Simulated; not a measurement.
# BH6N: bonding charge in real space, part 2 of 2

Aim: see in BH6N how the density differs from that of free atoms, which states sit where, how charge passes between sublattices and how the density follows a moved atom. The geometry is as listed and is not relaxed.

DFT LDA, scalar-relativistic, plane waves, PAW.

### 5 The crystal without its H atoms

The atoms left keep their places in the same cell.

The input, input.yaml:

```yaml
crystal:
  lattice:
    - [4.511786, 0.0, 0.0]
    - [0.0, 5.503327, 0.0]
    - [-0.175718, 0.0, 4.698122]
  atoms:
    - { symbol: B, position: [0.844066, 0.121996, 0.160034], spin: 1.0 }
    - { symbol: B, position: [0.155934, 0.621996, 0.839966], spin: 1.0 }
    - { symbol: "N", position: [0.706349, 0.352321, 0.314474], spin: 1.0 }
    - { symbol: "N", position: [0.293651, 0.852321, 0.685526], spin: 1.0 }
magnetization:
  spin_polarized: true
basis:
  ecutwfc: 420
  fft_grid_basis: typed
kpoints:
  mp_grid: { grid: [6, 6, 6] }
hamiltonian:
  xc: lda
  pseudopotentials: { kind: paw }
scf:
  occupations: { method: gaussian, width: 0.1 }
output:
  forces: true
  stress: true
  eigenvalues: true
  bader: true
  write_density: true
  volumetric_format: npy
  populations: true
```

The run is started by

```
dft run input.yaml --threads 4 --pin off --max-ram 8192MiB --backend cpu --events-out ev --progress --plain --runs-dir out
```

Log, cut to the lines that bear on the results:

```text
Warning: RAYON_NUM_THREADS=4 ignored (pool sized by the plan → 4); use --threads N
[...]
Pseudopotentials: kind: paw
Pseudopotential: B, paw, valence charge 3, recommended cutoff 420 eV (normal), B.paw
Pseudopotential: N, paw, valence charge 5, recommended cutoff 420 eV (normal), N.paw
Functional definition: SPW92
[...]
Crystal: 4 atoms, lattice volume = 116.654 Å³
Basis set: ecut = 420 eV, 2283 PW (Γ)
Bands: 14, of which v1, the nominal top of the filled ones, is band 8 counted from 1 (7 counted from 0)
Symmetry: 2 space group operations
Space group: P21 (ITA 4), of the structure as read, at distance tolerance 4.9e-5 Å
Magnetic group: BNS 4.7 (UNI 14), of the structure as read, at distance tolerance 4.9e-5 Å
k-points: 80 of 216 (time reversal used)
[...]
Starting moments: Σ|m| = 4 μB on 4 of 4 sites
[...]
  atom   4  N     -2.26937471    -4.17781360     2.50271588
[...]
--- Stress (GPa, compression-positive) ---
       -7.522404       0.000000       4.022783
        0.000000     -18.541771       0.000000
        4.022782       0.000000      -8.737513
  P = ⅓ Tr σ = -11.6006 GPa (-116.006 kbar)
--- Band table (eV; the first three rows and the last of 160) ---
  k-point 0 ↑: bands = ["-16.4592", "-16.2975", "-7.0338", "-6.7777", "-4.7875", "-4.7362", "-4.4317", "-4.3115", "-4.2095", "-3.0909", "-0.1746", "0.0916", "1.0562", "1.2427"]
[...]
--- Löwdin populations: 4 sites ---
  site symbol       q [e]    m [muB]
     0      B      2.7479     0.6335
     1      B      2.7479     0.6335
     2      N      5.1900     1.2904
     3      N      5.1900     1.2904
  spilling = 0.007761 (of n_electrons = 16.000000)
--- Bader charges: 4 sites ---
  site symbol  charge [e]  shift [e]    m [muB]
     0      B      0.9120     0.0008     0.5858
     1      B      0.9120     0.0008     0.5858
     2      N     -0.9120     0.0008     1.3567
     3      N     -0.9120     0.0008     1.3567
  estimated error of the sums over rays = 1.7e-4 e
```

Run time: 36 s. Hardware: 4 threads of Arm Neoverse N1, shared host; peak memory 0.58 GiB.

### 6 The H sublattice alone

The atoms left keep their places in the same cell.

The input, input.yaml:

```yaml
crystal:
  lattice:
    - [4.511786, 0.0, 0.0]
    - [0.0, 5.503327, 0.0]
    - [-0.175718, 0.0, 4.698122]
  atoms:
    - { symbol: H, position: [0.765808, 0.365439, 0.527956], spin: 1.0 }
    - { symbol: H, position: [0.234192, 0.865439, 0.472044], spin: 1.0 }
    - { symbol: H, position: [0.477742, 0.355489, 0.298868], spin: 1.0 }
    - { symbol: H, position: [0.522258, 0.855489, 0.701132], spin: 1.0 }
    - { symbol: H, position: [0.774135, 0.511937, 0.224089], spin: 1.0 }
    - { symbol: H, position: [0.225865, 0.011937, 0.775911], spin: 1.0 }
    - { symbol: H, position: [0.775731, 0.134492, 0.90762], spin: 1.0 }
    - { symbol: H, position: [0.224269, 0.634492, 0.09238], spin: 1.0 }
    - { symbol: H, position: [0.112498, 0.130054, 0.19109], spin: 1.0 }
    - { symbol: H, position: [0.887502, 0.630054, 0.80891], spin: 1.0 }
    - { symbol: H, position: [0.745623, 0.936612, 0.262727], spin: 1.0 }
    - { symbol: H, position: [0.254377, 0.436612, 0.737273], spin: 1.0 }
magnetization:
  spin_polarized: true
basis:
  ecutwfc: 420
  fft_grid_basis: typed
kpoints:
  mp_grid: { grid: [6, 6, 6] }
hamiltonian:
  xc: lda
  pseudopotentials: { kind: paw }
scf:
  occupations: { method: gaussian, width: 0.1 }
output:
  forces: true
  stress: true
  eigenvalues: true
  bader: true
  write_density: true
  volumetric_format: npy
  populations: true
```

The run is started by

```
dft run input.yaml --threads 4 --pin off --max-ram 8192MiB --backend cpu --events-out ev --progress --plain --runs-dir out
```

Log, cut to the lines that bear on the results:

```text
Warning: RAYON_NUM_THREADS=4 ignored (pool sized by the plan → 4); use --threads N
[...]
[... 3 set-up lines as earlier in the session ...]
[...]
Crystal: 12 atoms, lattice volume = 116.654 Å³
Basis set: ecut = 420 eV, 2283 PW (Γ)
Bands: 24, of which v1, the nominal top of the filled ones, is band 6 counted from 1 (5 counted from 0)
[... 2 set-up lines as earlier in the session ...]
Magnetic group: BNS 4.7 (UNI 14), of the structure as read, at distance tolerance 4.9e-5 Å
k-points: 80 of 216 (time reversal used)
[...]
Starting moments: Σ|m| = 12 μB on 12 of 12 sites
[...]
SCF iter   1: F=—  HF=-161.204555 eV  |F-HF|=—  |Δ(HF+E_count)|=         —  Δρ=4.48e-2 (↑4.48e-2 ↓3.68e-2)  dr2=1.98e-1  dr2_m=1.73e0  M=5.066 μB ∫|m|=5.066 μB  β_m=0.30  ethr=1.65e-3  ⟨swp⟩=1.8  Hψ=22284  notcnv=0
[...]
WARN: the starting moments were not kept: the SCF closed with an absolute magnetisation of 2.9e-5 μB, where they sum to 12 μB in size (12 sites). That is at most 0.1 of that sum. Measured as dr2_m measures the in/out step, that magnetisation stands 1.6e-10 eV from none, at or under the [...]
--- Löwdin populations: 12 sites ---
  site symbol       q [e]    m [muB]
     0      H      0.9477    -0.0000
     1      H      0.9477    -0.0000
     2      H      0.9534     0.0000
     3      H      0.9534     0.0000
     4      H      0.9556    -0.0000
     5      H      0.9556    -0.0000
     6      H      1.0286    -0.0000
     7      H      1.0286    -0.0000
     8      H      1.0274    -0.0000
     9      H      1.0274    -0.0000
    10      H      1.0374    -0.0000
    11      H      1.0374    -0.0000
  spilling = 0.008303 (of n_electrons = 12.000000)
--- Bader charges: 12 sites ---
  site symbol  charge [e]  shift [e]    m [muB]
     0      H      0.0356     0.0000     0.0000
     1      H      0.0357     0.0000     0.0000
     2      H      0.0308     0.0000     0.0000
     3      H      0.0308     0.0000     0.0000
     4      H      0.0295     0.0000     0.0000
     5      H      0.0295     0.0000     0.0000
     6      H     -0.0325     0.0000     0.0000
     7      H     -0.0325     0.0000     0.0000
     8      H     -0.0379     0.0000     0.0000
     9      H     -0.0379     0.0000     0.0000
    10      H     -0.0256     0.0000     0.0000
    11      H     -0.0256     0.0000     0.0000
  estimated error of the sums over rays = 1.2e-4 e
```

It took 53 s on 4 threads of Arm Neoverse N1, shared host; peak memory 0.6 GiB.

### 7 Moving H14 by 0.15 Å

The shift is (0.150, 0.000, 0.000) Å; all periodic copies of the atom move with it.

The input, input.yaml:

```yaml
crystal:
  lattice:
    - [4.511786, 0.0, 0.0]
    - [0.0, 5.503327, 0.0]
    - [-0.175718, 0.0, 4.698122]
  atoms:
    - { symbol: B, position: [0.844066, 0.121996, 0.160034] }
    - { symbol: B, position: [0.155934, 0.621996, 0.839966] }
    - { symbol: H, position: [0.765808, 0.365439, 0.527956] }
    - { symbol: H, position: [0.234192, 0.865439, 0.472044] }
    - { symbol: H, position: [0.477742, 0.355489, 0.298868] }
    - { symbol: H, position: [0.522258, 0.855489, 0.701132] }
    - { symbol: H, position: [0.774135, 0.511937, 0.224089] }
    - { symbol: H, position: [0.225865, 0.011937, 0.775911] }
    - { symbol: H, position: [0.775731, 0.134492, 0.90762] }
    - { symbol: H, position: [0.224269, 0.634492, 0.09238] }
    - { symbol: H, position: [0.112498, 0.130054, 0.19109] }
    - { symbol: H, position: [0.887502, 0.630054, 0.80891] }
    - { symbol: H, position: [0.745623, 0.936612, 0.262727] }
    - { symbol: H, position: [0.2876232577, 0.436612, 0.737273] }
    - { symbol: "N", position: [0.706349, 0.352321, 0.314474] }
    - { symbol: "N", position: [0.293651, 0.852321, 0.685526] }
basis:
  ecutwfc: 420
  fft_grid_basis: typed
kpoints:
  mp_grid: { grid: [6, 6, 6] }
hamiltonian:
  xc: lda
  pseudopotentials: { kind: paw }
scf:
  occupations: { method: gaussian, width: 0.05 }
output:
  forces: true
  stress: true
  eigenvalues: true
  bader: true
  write_density: true
  volumetric_format: npy
```

The run is started by

```
dft run input.yaml --threads 4 --pin off --max-ram 8192MiB --backend cpu --events-out ev --progress --plain --runs-dir out
```

Log, cut to the lines that bear on the results:

```text
Warning: RAYON_NUM_THREADS=4 ignored (pool sized by the plan → 4); use --threads N
[...]
[... 5 set-up lines as earlier in the session ...]
[...]
Crystal: 16 atoms, lattice volume = 116.654 Å³
Basis set: ecut = 420 eV, 2283 PW (Γ)
Bands: 30, of which v1, the nominal top of the filled ones, is band 14 counted from 1 (13 counted from 0)
Symmetry: 1 space group operations
Space group: P1 (ITA 1), of the structure as read, at distance tolerance 4.9e-5 Å
k-points: 112 of 216 (time reversal used)
[...]
SCF iter   1: F=—  HF=-1238.984881 eV  |F-HF|=—  |Δ(HF+E_count)|=         —  Δρ=1.11e-2  dr2=8.63e-2  ethr=1.77e-3  ⟨swp⟩=6.6  Hψ=17496  notcnv=0  defer=188
[...]
  atom   8  H     -0.20575470     0.28997346     0.25527416
[...]
--- Stress (GPa, compression-positive) ---
       -1.156415       0.995543       1.086519
        0.995543      -2.340075      -0.468694
        1.086519      -0.468694      -1.157861
  P = ⅓ Tr σ = -1.5515 GPa (-15.515 kbar)
--- Band table (eV; the first three rows and the last of 112) ---
[... band rows left out ...]
[...]
--- Bader charges: 16 sites ---
  site symbol  charge [e]  shift [e]
     0      B      1.7131     0.0004
     1      B      1.6756     0.0008
     2      H      0.4528     0.0023
     3      H      0.4531     0.0023
     4      H      0.4475     0.0024
     5      H      0.4467     0.0025
     6      H      0.4538     0.0023
     7      H      0.4540     0.0023
     8      H     -0.5760     0.0002
     9      H     -0.5774     0.0002
    10      H     -0.5812     0.0001
    11      H     -0.5855     0.0001
    12      H     -0.5787     0.0002
    13      H     -0.5314     0.0006
    14      N     -1.3329     0.0070
    15      N     -1.3336     0.0070
  estimated error of the sums over rays = 3.2e-4 e
```

Run time: 95 s. Hardware: 4 threads of Arm Neoverse N1, shared host; peak memory 0.56 GiB.

Change of the density less the rigid motion of the neutral atom's own density.

About 0.07 e is rearranged in the cell. 

The force on it changes by 0.81 eV/Å along the move, against it: a stiffness of about 5.4 eV/Å² for this sublattice shift.

### 8 Results

This closing draws on all 2 parts.

```
                          quantity                                     value
                   gap on the mesh                                   5.59 eV
                          pressure                                  -1.0 GPa
                     Bader charges      B +1.71, H -0.58 to +0.46, N -1.33 e
       the top of the valence band               H 1s (50 %) and B 2p (45 %)
 the bottom of the conduction band  H 1s (40 %), B 2p (25 %) and N 2s (20 %)
stiffness against the shift of H14                                 5.4 eV/Å²
```

What this shows: H–N (1.03 Å): Δρ is +0.65 e/Å³ at the midpoint, with a peak of 0.76 e/Å³ 0.3 Å from H: charge gathers in the bond, as in covalent bonding. B–H (1.22 Å): Δρ is +0.4 e/Å³ at the midpoint.

These are semilocal Kohn-Sham gaps, which aren't the measured quantity. Such gaps usually fall short of the measured ones.
